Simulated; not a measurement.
# CH₂AsNO: geometry and vibrations

What shape does CH₂AsNO take? The plan is to relax it, check the end point by its vibrations and derive ideal-gas thermochemistry.

Program: an electronic-structure code, Gaussian basis. Level of theory: RKS PBE0-D4/def2-TZVP. These are calculated values, not measurements.

Levels to be run: relaxation at PBE-D4/def2-SVP; relaxation at PBE0-D4/def2-TZVP; harmonic vibrations at the same level.

1 further run of the same task is left out (set aside as unsound or not needed).

### 1 The system as given

SMILES `C1=N[AsH]O1`, 6 atoms, charge 0, spin multiplicity 1.

Atoms are counted from 1 here; the program's logs count them from 0.

Bond lengths: C1–N2 1.393 Å, C1–O4 1.404 Å, C1–H5 1.054 Å, N2–As3 1.835 Å, As3–O4 1.797 Å, As3–H6 1.599 Å. Angles: N2–C1–O4 95.5°, N2–C1–H5 130.1°, O4–C1–H5 133.7°, C1–N2–As3 96.5°, N2–As3–O4 69.5°, N2–As3–H6 90.6°, O4–As3–H6 89.5°, C1–O4–As3 97.7°.

As a file:

```
atom    x (Å)    y (Å)    z (Å)
  C1   0.4546  -0.4027  -0.7575
  N2   0.0442   0.9164  -0.5810
 As3  -1.1443   0.5830   0.7762
  O4  -0.4934  -0.9570   0.1170
  H5   1.1376  -0.8143  -1.4469
  H6   0.0433   0.6106   1.8461
```

The start is a force-field geometry with small random shifts, so a cheaper pass at PBE-D4/def2-SVP comes first.

### 2 Geometry optimisation, PBE-D4/def2-SVP (cheap first pass)

Input file in.yaml:

```yaml
crystal:
  periodic: [false, false, false]
  atoms:
    - {symbol: C, position_ang: [0.454600, -0.402700, -0.757500]}
    - {symbol: N, position_ang: [0.044200, 0.916400, -0.581000]}
    - {symbol: As, position_ang: [-1.144300, 0.583000, 0.776200]}
    - {symbol: O, position_ang: [-0.493400, -0.957000, 0.117000]}
    - {symbol: H, position_ang: [1.137600, -0.814300, -1.446900]}
    - {symbol: H, position_ang: [0.043300, 0.610600, 1.846100]}
basis:
  gaussian: {orbitals: def2-SVP}
hamiltonian: {xc: pbe, dispersion: d4}
relax: {f_tol: 0.03, max_steps: 200}
```

Launch:

```console
dft run in.yaml --threads 2 --pin off --events-out ev --progress --plain --max-ram 4352MiB
```

Log (excerpt; [...] marks lines left out):

```text
Functional definition: PBE
  name "PBE"
  cite "Perdew, Burke & Ernzerhof, Phys. Rev. Lett. 77, 3865 (1996) doi:10.1103/PhysRevLett.77.3865"
  parent pbe
[...]
952 factors; their error is unknown
[...]
mean field -65419.83152384 eV, -2404.1344653466 hartree, gradient 3.2e-5 eV, S^2 0.000000; 0 other end points of the search recorded, 0 dependent functions left out
[...]
reference -65419.83155021 eV, -2404.1344663156 hartree; 28, 28 occupied and 56, 56 virtual orbitals, 952 factors
relax step   1: F+E_penalty+E_count = -65419.96361848 eV  Δ(F+E_penalty+E_count) = +0.000e0 eV  max|allowed force component| = 6.958e0 eV/Å  Δτ_max = 0.0000 Å  (28 SCF iters, accepted)
[...]
relax step   7: F+E_penalty+E_count = -65421.61631963 eV  Δ(F+E_penalty+E_count) = -1.607e-3 eV  max|allowed force component| = 4.241e-2 eV/Å  Δτ_max = 0.0178 Å  (32 SCF iters, accepted)
[...]
relax step   8: F+E_penalty+E_count = -65421.61651519 eV  Δ(F+E_penalty+E_count) = -1.956e-4 eV  max|allowed force component| = 1.453e-2 eV/Å  Δτ_max = 0.0054 Å  (33 SCF iters, accepted)
952 factors; their error is unknown
mean field -65421.48740305 eV, -2404.1953177854 hartree, gradient 1.9e-5 eV, S^2 0.000000; 1 other end points of the search recorded, 0 dependent functions left out
[...]
reference -65421.48742822 eV, -2404.1953187103 hartree; 28, 28 occupied and 56, 56 virtual orbitals, 952 factors
Total energy: -65421.61654036 eV, -2404.2000634939 hartree
Atom 0 at     0.358617    -0.323804    -0.743100 Å, force    -0.002863     0.004356     0.003043 eV/Å
Atom 1 at     0.210329     0.960162    -0.621358 Å, force     0.010641     0.001862    -0.008584 eV/Å
Atom 2 at    -1.083978     0.569678     0.744944 Å, force    -0.013684     0.004003     0.002253 eV/Å
Atom 3 at    -0.345486    -1.108644     0.111836 Å, force     0.002697    -0.014535    -0.001720 eV/Å
Atom 4 at     1.007825    -0.840289    -1.481792 Å, force    -0.002245     0.003383     0.002372 eV/Å
Atom 5 at    -0.105307     0.678897     1.943371 Å, force     0.005455     0.000931     0.002636 eV/Å
Dipole moment:    -0.153249    -0.022899     0.251271 e Å
```

Run time: 10 s. Hardware: 2 threads of Arm Neoverse V2, shared host.

Step by step:

```
step  energy from step 1 (eV)  largest force component (eV/Å)
   1                   0.0000                          6.9579
   2                  -1.0823                          3.5732
   3                  -1.2781                          4.1482
   4                  -1.5167                          1.9635
   5                  -1.5936                          1.4867
   6                  -1.6511                          0.1786
   7                  -1.6527                          0.0424
   8                  -1.6529                          0.0145
```

Close pairs (by a distance rule), those that changed most:

```
  bond  before (Å)  after (Å)  change (Å)
As3–O4       1.797      1.940      +0.143
 C1–N2       1.393      1.298      -0.094
N2–As3       1.835      1.922      +0.088
 C1–H5       1.054      1.111      +0.057
As3–H6       1.599      1.551      -0.048
 C1–O4       1.404      1.357      -0.046
```

### 3 Geometry optimisation, PBE0-D4/def2-TZVP

Input file in.yaml:

```yaml
crystal:
  periodic: [false, false, false]
  atoms:
    - {symbol: C, position_ang: [0.358617, -0.323804, -0.743100]}
    - {symbol: N, position_ang: [0.210329, 0.960162, -0.621358]}
    - {symbol: As, position_ang: [-1.083978, 0.569678, 0.744944]}
    - {symbol: O, position_ang: [-0.345486, -1.108644, 0.111836]}
    - {symbol: H, position_ang: [1.007825, -0.840289, -1.481792]}
    - {symbol: H, position_ang: [-0.105307, 0.678897, 1.943371]}
basis:
  gaussian: {orbitals: def2-TZVP}
hamiltonian: {xc: pbe0, dispersion: d4}
relax: {f_tol: 0.005, max_steps: 150}
```

Same command.

Log (excerpt; [...] marks lines left out):

```text
Functional definition: PBE0
  name "PBE0"
  cite "Adamo & Barone, J. Chem. Phys. 110, 6158 (1999) doi:10.1063/1.478522"
  cite "Perdew, Burke & Ernzerhof, Phys. Rev. Lett. 77, 3865 (1996) doi:10.1103/PhysRevLett.77.3865"
  parent pbe
[...]
997 factors; their error is unknown
[...]
mean field -65436.00542695 eV, -2404.7288453228 hartree, gradient 4.5e-5 eV, S^2 0.000000; 0 other end points of the search recorded, 0 dependent functions left out
[...]
reference -65436.00544934 eV, -2404.7288461457 hartree; 28, 28 occupied and 125, 125 virtual orbitals, 997 factors
relax step   1: F+E_penalty+E_count = -65436.11194529 eV  Δ(F+E_penalty+E_count) = +0.000e0 eV  max|allowed force component| = 1.306e0 eV/Å  Δτ_max = 0.0000 Å  (30 SCF iters, accepted)
[...]
997 factors; their error is unknown
mean field -65436.06392655 eV, -2404.7309951435 hartree, gradient 1.2e-5 eV, S^2 0.000000; 1 other end points of the search recorded, 0 dependent functions left out
[...]
reference -65436.06394878 eV, -2404.7309959606 hartree; 28, 28 occupied and 125, 125 virtual orbitals, 997 factors
Total energy: -65436.17071431 eV, -2404.7349195214 hartree
Atom 0 at     0.358461    -0.318768    -0.736950 Å, force     0.001227    -0.001129    -0.001382 eV/Å
Atom 1 at     0.206144     0.946020    -0.611771 Å, force     0.000930    -0.000609    -0.000494 eV/Å
Atom 2 at    -1.061861     0.551873     0.727434 Å, force    -0.001119    -0.000614     0.000788 eV/Å
Atom 3 at    -0.345633    -1.082617     0.119263 Å, force    -0.000559     0.000506     0.000182 eV/Å
Atom 4 at     0.991561    -0.829301    -1.464405 Å, force    -0.000774     0.001426     0.000855 eV/Å
Atom 5 at    -0.106673     0.668794     1.920330 Å, force     0.000295     0.000420     0.000051 eV/Å
Dipole moment:    -0.117923    -0.054805     0.226354 e Å
```

It took 25 s on 2 threads of Arm Neoverse V2, shared host; peak memory 0.33 GiB.

Relaxation path: (the energy doesn't fall at every step)

```
step  energy from step 1 (eV)  largest force component (eV/Å)
   1                   0.0000                          1.3056
   2                  -0.0484                          0.4915
   3                  -0.0471                          0.5253
   4                  -0.0581                          0.0944
   5                  -0.0583                          0.0665
   6                  -0.0587                          0.0389
   7                  -0.0587                          0.0144
   8                  -0.0587                          0.0014
```

Distances of close pairs at the start and the end, largest changes first:

```
  bond  before (Å)  after (Å)  change (Å)
As3–O4       1.940      1.885      -0.055
N2–As3       1.922      1.886      -0.036
 C1–H5       1.111      1.091      -0.020
As3–H6       1.551      1.533      -0.018
 C1–N2       1.298      1.280      -0.018
 C1–O4       1.357      1.346      -0.011
```

Mulliken charges of the relaxed molecule (report file):

```
atom  value (e)
  C1       0.17
  N2      -0.37
 As3       0.40
  O4      -0.37
  H5       0.13
  H6       0.06
```

### 4 Force constants and modes

Input file in.yaml:

```yaml
crystal:
  periodic: [false, false, false]
  atoms:
    - {symbol: C, position_ang: [0.358461, -0.318768, -0.736950]}
    - {symbol: N, position_ang: [0.206144, 0.946020, -0.611771]}
    - {symbol: As, position_ang: [-1.061861, 0.551873, 0.727434]}
    - {symbol: O, position_ang: [-0.345633, -1.082617, 0.119263]}
    - {symbol: H, position_ang: [0.991561, -0.829301, -1.464405]}
    - {symbol: H, position_ang: [-0.106673, 0.668794, 1.920330]}
basis:
  gaussian: {orbitals: def2-TZVP}
hamiltonian: {xc: pbe0, dispersion: d4}
phonons: {temperatures: {t_min: 298.15, t_max: 900, t_step: 200}}
```

Launched as before.

Log (excerpt; [...] marks lines left out):

```text
Functional definition: PBE0
  name "PBE0"
  cite "Adamo & Barone, J. Chem. Phys. 110, 6158 (1999) doi:10.1063/1.478522"
  cite "Perdew, Burke & Ernzerhof, Phys. Rev. Lett. 77, 3865 (1996) doi:10.1103/PhysRevLett.77.3865"
  parent pbe
[...]
997 factors; their error is unknown
[...]
mean field -65436.06392620 eV, -2404.7309951308 hartree, gradient 4.2e-5 eV, S^2 0.000000; 0 other end points of the search recorded, 0 dependent functions left out
[...]
reference -65436.06394842 eV, -2404.7309959472 hartree; 28, 28 occupied and 125, 125 virtual orbitals, 997 factors
[...]
997 factors; their error is unknown
mean field -65436.06380050 eV, -2404.7309905113 hartree, gradient 1.6e-6 eV, S^2 0.000000; 0 other end points of the search recorded, 0 dependent functions left out
[...]
reference -65436.06382271 eV, -2404.7309913275 hartree; 28, 28 occupied and 125, 125 virtual orbitals, 997 factors
[...]
reference -65436.06390836 eV, -2404.7309944751 hartree; 28, 28 occupied and 125, 125 virtual orbitals, 997 factors
Total energy: -65436.17071395 eV, -2404.7349195080 hartree
Atom 0 at     0.358461    -0.318768    -0.736950 Å, force     0.001219    -0.001105    -0.001360 eV/Å
Atom 1 at     0.206144     0.946020    -0.611771 Å, force     0.000937    -0.000602    -0.000509 eV/Å
Atom 2 at    -1.061861     0.551873     0.727434 Å, force    -0.001104    -0.000634     0.000794 eV/Å
Atom 3 at    -0.345633    -1.082617     0.119263 Å, force    -0.000577     0.000506     0.000191 eV/Å
Atom 4 at     0.991561    -0.829301    -1.464405 Å, force    -0.000763     0.001415     0.000839 eV/Å
Atom 5 at    -0.106673     0.668794     1.920330 Å, force     0.000288     0.000420     0.000044 eV/Å
Dipole moment:    -0.117924    -0.054805     0.226353 e Å
Vibrations: 397.72 508.61 547.19 676.62 821.37 911.36 996.78 1163.97 1298.99 1608.05 2170.05 3141.21 cm⁻¹, zero-point energy 0.882886 eV
```

Run time: 69 s. Hardware: 2 threads of Arm Neoverse V2, shared host; peak memory 0.33 GiB.

Motions are named by where the mode's potential energy lies. Wavenumbers, unscaled:

```
mode  cm⁻¹                  motion
   1   398                 torsion
   2   509  As–O stretch with bend
   3   547  As–N stretch with bend
   4   677       torsion with bend
   5   821       bend with torsion
   6   911                    bend
   7   997                 torsion
   8  1164   C–O stretch with bend
   9  1299                    bend
  10  1608   C–N stretch with bend
  11  2170            As–H stretch
  12  3141             C–H stretch
```

Ideal gas, rigid rotor and harmonic oscillator at 298.15 K and 1 bar, with symmetry number 1:

```
                term            value
   zero-point energy    20.4 kcal/mol
          H(298) − E    23.4 kcal/mol
entropy, translation  168.5 J/(mol K)
   entropy, rotation  102.9 J/(mol K)
  entropy, vibration   12.5 J/(mol K)
      entropy, total  283.9 J/(mol K)
```

### 5 Outcome

| quantity | value |
| --- | --- |
| point group | C1 |
| steps | 8 + 8 |
| shift from the start (rms) | 0.156 Å |
| total energy | -65436.1707 eV |
| dispersion term | -107 meV |
| dipole moment | 1.25 D |
| lowest, highest wavenumber | 398, 3141 cm⁻¹ |
| zero-point energy | 20.4 kcal/mol |
| entropy at 298.15 K | 283.9 J/(mol K) |

**Reading.** The atoms moved 0.16 Å (rms) from the start; the bond that changed most is C1–N2, from 1.393 to 1.280 Å. No mode is imaginary: a true minimum at this level. The stiffest mode, 3141 cm⁻¹, is a C–H stretch. Harmonic hybrid wavenumbers usually lie a few per cent above measured fundamentals. The largest Mulliken charge, +0.40 e, sits on As3.
